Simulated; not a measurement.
**TePtSe: bonding charge in real space**

Aim: see in TePtSe how the density differs from that of free atoms, which states sit where, how the density follows a moved atom and how expansion changes the bonding charge. The geometry is as listed and is not relaxed.

Computed with an electronic-structure code (DFT r2SCAN, scalar-relativistic, plane waves, PAW, unless a step's input says otherwise).

### Step 1. The starting structure

It takes space group P3m1 (No. 156, trigonal). Conventional cell: a = 3.908 Å, b = 3.908 Å, c = 5.342 Å, α = 90.00°, β = 90.00°, γ = 120.00°. Te (site symmetry 3m) is surrounded by 3 Pt at 2.65 Å. Pt (site symmetry 3m) is surrounded by 3 Se at 2.59 Å and 3 Te at 2.65 Å. Se (site symmetry 3m) has 3 Pt at 2.59 Å as nearest neighbours.

As a file:

```xyz
3
Lattice="3.9077 0.0000 0.0000 -1.9538 3.3841 0.0000 0.0000 0.0000 5.3424" Properties=species:S:1:pos:R:3 pbc="T T T"
Te    0.0000    0.0000    1.3496
Pt    0.0000    2.2561    5.3023
Se    1.9538    1.1280    4.0330
```

The structure comes from the Materials Project (structure only).

### Step 2. The base run

input.yaml

```yaml
crystal:
  lattice:
    - [3.9076674072, 0.0, 0.0]
    - [-1.9538337036, 3.3841392442, 0.0]
    - [0.0, 0.0, 5.34241448]
  atoms:
    - { symbol: Te, position: [0.0, 0.0, 0.25261467] }
    - { symbol: Pt, position: [0.33333333, 0.66666667, 0.99248566] }
    - { symbol: Se, position: [0.66666667, 0.33333333, 0.75489867] }
basis:
  ecutwfc: 500
  fft_grid_basis: typed
kpoints:
  mp_grid: { grid: [9, 9, 6] }
hamiltonian:
  xc: r2scan
  pseudopotentials: { kind: paw }
scf:
  occupations: { method: gaussian, width: 0.05 }
output:
  forces: true
  stress: true
  eigenvalues: true
  bader: true
  write_density: true
  volumetric_format: npy
  elf: true
```

Run with:

```console
$ dft run input.yaml --threads 1 --pin off --max-ram 2560MiB --backend cpu --events-out ev --progress --plain --runs-dir out
```

### Step 4. Densities by energy window

The windows are set from the levels of the base run, in eV from its Fermi level.

Edit input.yaml of step 2 so:

```diff
@@ -19,9 +19,28 @@
   occupations: { method: gaussian, width: 0.05 }
+  n_extra_bands: 6
 output:
   forces: true
-  stress: true
+  stress: false
   eigenvalues: true
-  bader: true
-  write_density: true
+  bader: false
+  write_density: false
   volumetric_format: npy
-  elf: true
+  band_densities:
+    - { e_range: [-0.25, 0.25] }
+    - { e_range: [-1.2, 0.0] }
+    - { e_range: [0.0, 1.2] }
+    - { e_range: [-7.38, -4.91] }
+    - { e_range: [-4.91, -2.45] }
+    - { e_range: [-7.39, 2.3] }
+    - { e_range: [-13.23, -12.13] }
+  dos:
+    e_range: [-30, 8]
+    de: 0.02
+    method: { smearing: { sigma: 0.03, scheme: gaussian } }
+    projected: { site_lists: { Pt: [Pt], Se: [Se], Te: [Te] } }
+checkpoint:
+  read: start.run
+  write: ck
+  compress: false
+  write_wavefunctions: false
+  write_every: 100000
```

### Step 5. Moving Pt2 by 0.15 Å

The shift is (0.000, 0.150, 0.000) Å; all periodic copies of the atom move with it.

Edit input.yaml of step 2 so:

```diff
@@ -7,3 +7,3 @@
     - { symbol: Te, position: [0.0, 0.0, 0.25261467] }
-    - { symbol: Pt, position: [0.33333333, 0.66666667, 0.99248566] }
+    - { symbol: Pt, position: [0.3554955386, 0.7109910873, 0.99248566] }
     - { symbol: Se, position: [0.66666667, 0.33333333, 0.75489867] }
@@ -26,2 +26 @@
   volumetric_format: npy
-  elf: true
```

### Step 6. The cell at 106 % of its volume

Fractional coordinates and the k mesh are kept.

Edit input.yaml of step 2 so:

```diff
@@ -2,5 +2,5 @@
   lattice:
-    - [3.9076674072, 0.0, 0.0]
-    - [-1.9538337036, 3.3841392442, 0.0]
-    - [0.0, 0.0, 5.34241448]
+    - [3.9843077941, 0.0, 0.0]
+    - [-1.9921538971, 3.4505117662, 0.0]
+    - [0.0, 0.0, 5.4471943065]
   atoms:
```

(Steps that only read results are left out.)

**Question.** What will these runs give? Wanted: gap on the mesh; pressure; Bader charges; the states at the Fermi level; stiffness against the shift of Pt2; at 106 % volume.

As calculated:

| quantity | value |
| --- | --- |
| gap on the mesh | none (metal) |
| pressure | 0.1 GPa |
| Bader charges | Te +0.39, Pt -0.17, Se -0.23 e |
| the states at the Fermi level | Te 5p (40 %), Pt 5d (30 %) and Se 4p (30 %) |
| stiffness against the shift of Pt2 | 12.2 eV/Å² |
| at 106 % volume | -5.4 GPa, gap none (metal), Bader Te +0.36, Pt -0.13, Se -0.23 e |

**Reading.** Pt–Se goes from 2.59 to 2.64 Å with the volume, and the deformation density at its midpoint from +0.09 to +0.08 e/Å³. The runs treat Pt, Te without spin-orbit coupling.

Cost: 4 timed runs behind this (inputs of 3 atoms) took 43 s to 2.6 min of wall time each, on one thread of Arm Neoverse N1. The hosts were shared with other jobs. The program was a development build.
